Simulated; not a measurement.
**BHO2: properties at the relaxed cell**

Aim: for BHO2, relax it again with other functionals.

Program: an electronic-structure code. Level of theory: DFT PBE+D3(BJ), scalar-relativistic, plane waves, PAW. These are calculated values, not measurements.

## Step 1: The structure to begin with

It takes space group Pnma (No. 62, orthorhombic). The conventional cell has a = 9.626 Å, b = 6.255 Å, c = 8.048 Å, α = 90.00°, β = 90.00°, γ = 90.00°. B (site symmetry m) is surrounded by 3 O at 1.37 to 1.39 Å. Around B (site symmetry m) lie 3 O at 1.36 to 1.39 Å. B (site symmetry m) is surrounded by 3 O at 1.37 to 1.38 Å. H (site symmetry m) has 1 O at 0.99 Å as nearest neighbours. Around H (site symmetry m) lie 1 O at 1.00 Å. Around O (site symmetry m) lie 1 H at 0.99 Å. O (site symmetry m) is surrounded by 2 B at 1.39 Å. Only part of the 12 independent sites is listed.

As a file:

```xyz
48
Lattice="9.6263 0.0000 0.0000 0.0000 6.2549 0.0000 0.0000 0.0000 8.0480" Properties=species:S:1:pos:R:3 pbc="T T T"
B     6.4541    1.5637    4.0577
B     1.6409    1.5637    8.0144
B     3.1722    4.6912    3.9904
B     7.9854    4.6912    0.0337
B     8.8384    1.5637    4.0404
B     4.0252    1.5637    8.0317
B     0.7879    4.6912    4.0077
B     5.6011    4.6912    0.0163
B     7.6330    1.5637    1.9811
B     2.8198    1.5637    2.0429
B     1.9933    4.6912    6.0669
B     6.8065    4.6912    6.0051
H     9.2631    1.5637    7.8339
H     4.4499    1.5637    4.2381
H     0.3633    4.6912    0.2141
H     5.1764    4.6912    3.8099
H     6.7811    1.5637    0.1750
H     1.9679    1.5637    3.8490
H     2.8452    4.6912    7.8730
H     7.6584    4.6912    4.1991
H     0.3966    1.5637    5.6559
H     5.2098    1.5637    6.4161
H     9.2297    4.6912    2.3921
H     4.4165    4.6912    1.6319
O     5.2876    1.5637    4.7699
O     0.4745    1.5637    7.3021
O     4.3387    4.6912    3.2781
O     9.1519    4.6912    0.7459
O     7.6507    1.5637    4.7643
O     2.8375    1.5637    7.3078
O     1.9756    4.6912    3.2838
O     6.7888    4.6912    0.7403
O     0.4305    1.5637    4.6553
O     5.2436    1.5637    7.4167
O     9.1959    4.6912    3.3927
O     4.3827    4.6912    0.6313
O     6.4422    1.5637    2.6791
O     1.6291    1.5637    1.3449
O     3.1841    4.6912    5.3689
O     7.9973    4.6912    6.7031
O     8.8258    1.5637    2.6631
O     4.0127    1.5637    1.3609
O     0.8005    4.6912    5.3849
O     5.6137    4.6912    6.6871
O     7.6760    1.5637    0.6122
O     2.8628    1.5637    3.4118
O     1.9503    4.6912    7.4358
O     6.7635    4.6912    4.6362
```

It goes back to an entry of the Materials Project, which need not be the stable form.

This cell was relaxed beforehand with the same method: volume 10.10 Å³/atom, gap on the mesh 6.20 eV.

## Step 2: Relaxing with PBEsol

File input.yaml:

```yaml
crystal:
  lattice:
    - [9.6263299728, 0.0, 0.0]
    - [0.0, 6.2549264975, 0.0]
    - [0.0, 0.0, 8.0480354844]
  atoms:
    - { symbol: B, position: [0.6704630751, 0.25, 0.5041816397] }
    - { symbol: B, position: [0.1704630751, 0.25, 0.9958183603] }
    - { symbol: B, position: [0.3295369249, 0.75, 0.4958183603] }
    - { symbol: B, position: [0.8295369249, 0.75, 0.0041816397] }
    - { symbol: B, position: [0.9181486134, 0.25, 0.5020305742] }
    - { symbol: B, position: [0.4181486134, 0.25, 0.9979694258] }
    - { symbol: B, position: [0.0818513866, 0.75, 0.4979694258] }
    - { symbol: B, position: [0.5818513866, 0.75, 0.0020305742] }
    - { symbol: B, position: [0.7929290497, 0.25, 0.2461584326] }
    - { symbol: B, position: [0.2929290497, 0.25, 0.2538415674] }
    - { symbol: B, position: [0.2070709503, 0.75, 0.7538415674] }
    - { symbol: B, position: [0.7070709503, 0.75, 0.7461584326] }
    - { symbol: H, position: [0.9622625083, 0.25, 0.9733962359] }
    - { symbol: H, position: [0.4622625083, 0.25, 0.5266037641] }
    - { symbol: H, position: [0.0377374917, 0.75, 0.0266037641] }
    - { symbol: H, position: [0.5377374917, 0.75, 0.4733962359] }
    - { symbol: H, position: [0.704433187, 0.25, 0.0217503919] }
    - { symbol: H, position: [0.204433187, 0.25, 0.4782496081] }
    - { symbol: H, position: [0.295566813, 0.75, 0.9782496081] }
    - { symbol: H, position: [0.795566813, 0.75, 0.5217503919] }
    - { symbol: H, position: [0.0412034729, 0.25, 0.7027699656] }
    - { symbol: H, position: [0.5412034729, 0.25, 0.7972300344] }
    - { symbol: H, position: [0.9587965271, 0.75, 0.2972300344] }
    - { symbol: H, position: [0.4587965271, 0.75, 0.2027699656] }
    - { symbol: O, position: [0.5492868349, 0.25, 0.5926816462] }
    - { symbol: O, position: [0.0492868349, 0.25, 0.9073183538] }
    - { symbol: O, position: [0.4507131651, 0.75, 0.4073183538] }
    - { symbol: O, position: [0.9507131651, 0.75, 0.0926816462] }
    - { symbol: O, position: [0.7947661467, 0.25, 0.5919807335] }
    - { symbol: O, position: [0.2947661467, 0.25, 0.9080192665] }
    - { symbol: O, position: [0.2052338533, 0.75, 0.4080192665] }
    - { symbol: O, position: [0.7052338533, 0.75, 0.0919807335] }
    - { symbol: O, position: [0.0447171983, 0.25, 0.5784452415] }
    - { symbol: O, position: [0.5447171983, 0.25, 0.9215547585] }
    - { symbol: O, position: [0.9552828017, 0.75, 0.4215547585] }
    - { symbol: O, position: [0.4552828017, 0.75, 0.0784452415] }
    - { symbol: O, position: [0.6692287547, 0.25, 0.3328915773] }
    - { symbol: O, position: [0.1692287547, 0.25, 0.1671084227] }
    - { symbol: O, position: [0.3307712453, 0.75, 0.6671084227] }
    - { symbol: O, position: [0.8307712453, 0.75, 0.8328915773] }
    - { symbol: O, position: [0.9168421595, 0.25, 0.3308989682] }
    - { symbol: O, position: [0.4168421595, 0.25, 0.1691010318] }
    - { symbol: O, position: [0.0831578405, 0.75, 0.6691010318] }
    - { symbol: O, position: [0.5831578405, 0.75, 0.8308989682] }
    - { symbol: O, position: [0.7973960418, 0.25, 0.076067869] }
    - { symbol: O, position: [0.2973960418, 0.25, 0.423932131] }
    - { symbol: O, position: [0.2026039582, 0.75, 0.923932131] }
    - { symbol: O, position: [0.7026039582, 0.75, 0.576067869] }
basis:
  ecutwfc: 420
kpoints:
  mp_grid: { grid: [4, 4, 4] }
hamiltonian:
  xc: pbesol
scf:
  occupations: { method: gaussian, width: 0.02 }
output:
  forces: true
  stress: true
  eigenvalues: true
relax:
  adjacent_minimum: "off"
  f_tol: 0.005
  max_steps: 50
  cell: { stress_tol: 0.05 }
```

Run with:

```bash
$ dft run input.yaml --threads 8 --pin off --max-ram 22528MiB --backend cpu --events-out ev --progress --plain --runs-dir out
```

The program printed:

```text
Warning: RAYON_NUM_THREADS=8 ignored (pool sized by the plan → 8); use --threads N
Engine: dft, x86_64-unknown-linux-gnu
Pseudopotentials: kind: paw
Pseudopotential: B, paw, valence charge 3, recommended cutoff 420 eV (normal), B.paw
Pseudopotential: H, paw, valence charge 1, recommended cutoff 420 eV (normal), H.paw
Pseudopotential: O, paw, valence charge 6, recommended cutoff 420 eV (normal), O.paw
Functional definition: PBEsol
  exchange = pbesol_x
  correlation = pbesol_c
Crystal: 48 atoms, lattice volume = 484.588 Å³
Basis set: ecut = 420 eV, 9483 PW (Γ), exchange–correlation on 144×90×108 points (8 copies of the dense FFT grid, shifted against one another)
Bands: 144, of which v1, the nominal top of the filled ones, is band 96 counted from 1 (95 counted from 0)
Symmetry: 8 space group operations
Space group: Pnma (ITA 62), of the structure as read, at distance tolerance 7.9e-5 Å
k-points: 27 of 64
Non-local potential: B, projectors of the file, l = 0: 2, l = 1: 2, l = 2: 1
Non-local potential: H, projectors of the file, l = 0: 2, l = 1: 1
Non-local potential: O, projectors of the file, l = 0: 2, l = 1: 2, l = 2: 1
PAW form: soft (Blöchl's): semilocal exchange-correlation on the pseudo side does not see the compensation charge
PAW frozen core: B, regenerated for the run's functional, and the local potential with it (the file was generated under x = pbe(κ = 0.804, μ = 0.2195149727645171), c = pbe(β = 0.06672455060314922))
PAW frozen core: O, regenerated for the run's functional, and the local potential with it (the file was generated under x = pbe(κ = 0.804, μ = 0.2195149727645171), c = pbe(β = 0.06672455060314922))
PAW one-centre angular grid: B, 110 points (default); XC on 64 Gauss nodes
PAW one-centre angular grid: H, 110 points (default); XC on 64 Gauss nodes
PAW one-centre angular grid: O, 110 points (default); XC on 64 Gauss nodes
Initial density: superposition of atomic densities (neutral atoms: chi_scale 0, normalization atom), corrected by the library's trained network
Initial wavefunctions: pseudopotential atomic-orbital guess
Functional: x = pbesol(κ = 0.804, μ = 0.12345679012345678), c = pbesol(β = 0.046)
SCF iter   1: F=—  HF=-15512.187660 eV  |F-HF|=—  |Δ(HF+E_count)|=         —  Δρ=1.01e-2  dr2=3.61e-1  ethr=1.77e-3  ⟨swp⟩=6.3  Hψ=17283  notcnv=0  defer=435
preconditioner: auto → Resta (q_TF=auto, 2.338 Å⁻¹)  ε∞=2.7  [insulator: Δε(μ)=5.956 eV  Ē_g=17.675 eV  σ=0.020 eV  W_gap=1.00  n_scr=110 (ndim 8)  ℏωp=23.4 eV  f_vac=0.184  D(μ)=0.00/eV (n_scr^D=0)  ε∞_Penn≈2.7]
SCF iter   2: F=—  HF=-15512.085549 eV  |F-HF|=—  |Δ(HF+E_count)|=   1.02e-1  Δρ=2.28e-3  dr2=1.81e-2  ethr=1.88e-4  ⟨swp⟩=2.5  Hψ=6686  notcnv=0  defer=1068
SCF iter   3: F=—  HF=-15512.086301 eV  |F-HF|=—  |Δ(HF+E_count)|=   7.52e-4  Δρ=1.10e-3  dr2=5.05e-3  ethr=9.45e-6  ⟨swp⟩=2.0  Hψ=4887  notcnv=0  defer=1068
SCF iter   4: F=—  HF=-15512.088167 eV  |F-HF|=—  |Δ(HF+E_count)|=   1.87e-3  Δρ=2.26e-4  dr2=2.05e-4  ethr=2.63e-6  ⟨swp⟩=2.1  Hψ=5424  notcnv=0  defer=1068
SCF iter   5: F=—  HF=-15512.088400 eV  |F-HF|=—  |Δ(HF+E_count)|=   2.33e-4  Δρ=1.52e-4  dr2=8.05e-5  ethr=1.07e-7  ⟨swp⟩=2.0  Hψ=5412  notcnv=0  defer=1068
SCF iter   6: F=—  HF=-15512.088361 eV  |F-HF|=—  |Δ(HF+E_count)|=   3.88e-5  Δρ=2.82e-5  dr2=3.22e-6  ethr=4.19e-8  ⟨swp⟩=2.0  Hψ=5105  notcnv=0  defer=1068
SCF iter   7: F=—  HF=-15512.088370 eV  |F-HF|=—  |Δ(HF+E_count)|=   8.49e-6  Δρ=6.94e-6  dr2=1.85e-7  ethr=1.68e-9  ⟨swp⟩=2.0  Hψ=5412  notcnv=0  defer=1068
SCF iter   8: F=-15512.088370 eV  HF=-15512.088370 eV  |F-HF|=2.92e-8  |Δ(HF+E_count)|=   3.86e-7  Δρ=4.39e-6  dr2=6.92e-8  ethr=5.21e-11  ⟨swp⟩=16.7  Hψ=25443  notcnv=0
SCF 1 converged in 8 iterations: F = -15512.088370 eV  dr2 = 6.92e-8
relax step   1: F+E_penalty+E_count = -15512.08836991 eV  Δ(F+E_penalty+E_count) = +0.000e0 eV  max|allowed force component| = 2.694e-1 eV/Å  Δτ_max = 0.0000 Å  P = -0.691 GPa  Ω = 484.588 Å³  (8 SCF iters, dr2 threshold 1.00e-7 eV, accepted)
[... 85 lines left out ...]
--- Band table (eV; the first three rows and the last of 27) ---
[... 4 lines left out ...]
--- Relaxed structure (18 steps of the walk, 18 accepted, 6 SCFs on fresh bases) ---
  F+E_penalty+E_count = -15512.16307449 eV   max|allowed force component| = 6.190e-4 eV/Å   (the final SCF, on the basis selected at the relaxed cell)
  cell:  # Å, volume = 498.3848 Å³
    - [9.490590989350707, 0.0, 0.0]
    - [0.0, 6.56399126914966, 0.0]
    - [0.0, 0.0, 8.000249659899646]
  atoms:
    - { symbol: B, position: [0.670654747449073, 0.24999999999999997, 0.5049774898211105] }
    - { symbol: B, position: [0.17065474744907322, 0.24999999999999997, 0.99502251017889] }
    - { symbol: B, position: [0.3293452525509268, 0.7499999999999999, 0.49502251017888954] }
    - { symbol: B, position: [0.8293452525509267, 0.7499999999999999, 0.004977489821110387] }
    - { symbol: B, position: [0.9212605273875352, 0.24999999999999997, 0.5037135317485657] }
    - { symbol: B, position: [0.42126052738753567, 0.24999999999999997, 0.9962864682514346] }
    - { symbol: B, position: [0.07873947261246428, 0.7499999999999999, 0.4962864682514341] }
    - { symbol: B, position: [0.5787394726124643, 0.7499999999999999, 0.0037135317485658946] }
    - { symbol: B, position: [0.7950625145241175, 0.24999999999999997, 0.2463201343605623] }
    - { symbol: B, position: [0.2950625145241174, 0.24999999999999997, 0.2536798656394377] }
    - { symbol: B, position: [0.20493748547588253, 0.7499999999999999, 0.7536798656394377] }
    - { symbol: B, position: [0.7049374854758824, 0.7499999999999999, 0.7463201343605622] }
    - { symbol: H, position: [0.9581919293739777, 0.24999999999999997, 0.9735129746758076] }
    - { symbol: H, position: [0.45819192937397746, 0.24999999999999997, 0.5264870253241923] }
    - { symbol: H, position: [0.0418080706260226, 0.7499999999999999, 0.02648702532419225] }
    - { symbol: H, position: [0.5418080706260224, 0.7499999999999999, 0.47351297467580766] }
    - { symbol: H, position: [0.7047497577019717, 0.24999999999999997, 0.01907368946769681] }
    - { symbol: H, position: [0.20474975770197176, 0.24999999999999997, 0.48092631053230317] }
    - { symbol: H, position: [0.2952502422980281, 0.7499999999999999, 0.980926310532303] }
    - { symbol: H, position: [0.7952502422980282, 0.7499999999999999, 0.5190736894676969] }
    - { symbol: H, position: [0.044734001271278204, 0.24999999999999997, 0.707705520526872] }
    - { symbol: H, position: [0.5447340012712784, 0.24999999999999997, 0.7922944794731279] }
    - { symbol: H, position: [0.9552659987287215, 0.7499999999999999, 0.29229447947312787] }
    - { symbol: H, position: [0.45526599872872164, 0.7499999999999999, 0.20770552052687197] }
    - { symbol: O, position: [0.5477711323145877, 0.24999999999999997, 0.5931825759695628] }
    - { symbol: O, position: [0.04777113231458771, 0.24999999999999997, 0.9068174240304371] }
    - { symbol: O, position: [0.45222886768541215, 0.7499999999999999, 0.4068174240304369] }
    - { symbol: O, position: [0.9522288676854122, 0.7499999999999999, 0.09318257596956288] }
    - { symbol: O, position: [0.7961507264712016, 0.24999999999999997, 0.5933866495686605] }
    - { symbol: O, position: [0.2961507264712014, 0.24999999999999997, 0.9066133504313394] }
    - { symbol: O, position: [0.2038492735287984, 0.7499999999999999, 0.4066133504313398] }
    - { symbol: O, position: [0.7038492735287984, 0.7499999999999999, 0.09338664956866022] }
    - { symbol: O, position: [0.048982578322228174, 0.24999999999999997, 0.5811581115808104] }
    - { symbol: O, position: [0.5489825783222281, 0.24999999999999997, 0.9188418884191895] }
    - { symbol: O, position: [0.9510174216777717, 0.7499999999999999, 0.4188418884191894] }
    - { symbol: O, position: [0.4510174216777718, 0.7499999999999999, 0.08115811158081043] }
    - { symbol: O, position: [0.6699491556911789, 0.24999999999999997, 0.3332267576671563] }
    - { symbol: O, position: [0.16994915569117908, 0.24999999999999997, 0.16677324233284363] }
    - { symbol: O, position: [0.3300508443088209, 0.7499999999999999, 0.6667732423328436] }
    - { symbol: O, position: [0.8300508443088209, 0.7499999999999999, 0.8332267576671563] }
    - { symbol: O, position: [0.9201401887517591, 0.24999999999999997, 0.3320437564020972] }
    - { symbol: O, position: [0.42014018875175907, 0.24999999999999997, 0.16795624359790273] }
    - { symbol: O, position: [0.07985981124824076, 0.7499999999999999, 0.6679562435979028] }
    - { symbol: O, position: [0.5798598112482407, 0.7499999999999999, 0.8320437564020969] }
    - { symbol: O, position: [0.7995012471796475, 0.24999999999999997, 0.07565430345032655] }
    - { symbol: O, position: [0.29950124717964755, 0.24999999999999997, 0.42434569654967336] }
    - { symbol: O, position: [0.2004987528203525, 0.7499999999999999, 0.9243456965496736] }
    - { symbol: O, position: [0.7004987528203522, 0.7499999999999999, 0.5756543034503263] }
```

Run time: 17 min. Hardware: 8 threads of Intel Xeon at 2.50GHz (Skylake/Cascade Lake), shared host; peak memory 4 GiB.

Relaxation path:

```
step  energy from step 1 (eV/cell)  largest force component (eV/Å)  pressure (GPa)  volume (Å³)
   1                        0.0000                          0.2694           -0.69       484.59
   2                       -0.0095                          0.1600           -0.33       488.62
   3                       -0.0497                          0.0506            0.15       483.68
   4                       -0.0525                          0.0460            0.06       483.43
   5                       -0.0532                          0.0510            0.00       483.29
   6                       -0.0532                          0.0145           -0.02       483.41
   7                       -0.0538                          0.0071            0.01       483.29
   8                       -0.0536                          0.0010            0.00       483.35
   9                       -0.0602                          0.0010            0.02       483.35
  10                       -0.0505                          0.0119            0.05       485.90
  11                       -0.0419                          0.0107           -0.01       487.71
  12                       -0.0423                          0.0112            0.01       487.63
  13                       -0.0424                          0.0061            0.00       487.61
  14                       -0.0424                          0.0021            0.00       487.61
  15                       -0.0677                          0.0021            0.08       487.61
  16                       -0.0542                          0.0041            0.01       490.63
  17                       -0.0710                          0.0038            0.06       490.63
  18                       -0.0586                          0.0034            0.03       493.32
  19                       -0.0532                          0.0038            0.00       494.37
  20                       -0.0733                          0.0041            0.02       494.37
  21                       -0.0632                          0.0017            0.02       496.47
  22                       -0.0746                          0.0018            0.03       496.47
  23                       -0.0653                          0.0006           -0.03       498.38
  24                       -0.0747                          0.0006            0.00       498.38
```

Step 1 is the start. Steps 9, 15, 17, 20, 22, 24 each repeat the geometry before them on a plane-wave basis chosen anew, so the energy can jump there without any move. The walk judges its steps with a correction for the finite basis (Pulay term) that this column leaves out, so accepted steps can climb here and lower ones be refused.

|  | before | after | change |
| --- | --- | --- | --- |
| a (Å) | 9.626 | 9.491 | -1.4 % |
| b (Å) | 6.255 | 6.564 | +4.9 % |
| c (Å) | 8.048 | 8.000 | -0.6 % |
| volume (Å³/atom) | 10.10 | 10.38 | +2.8 % |
| shortest distance (Å) | 0.992 | 1.004 | +1.2 % |
| space group (0.01 Å) | Pnma | Pnma | same |

The run keeps the 8 symmetry operations of the start, so it could not have lowered the symmetry.

(Continued in part 2 of 4.)
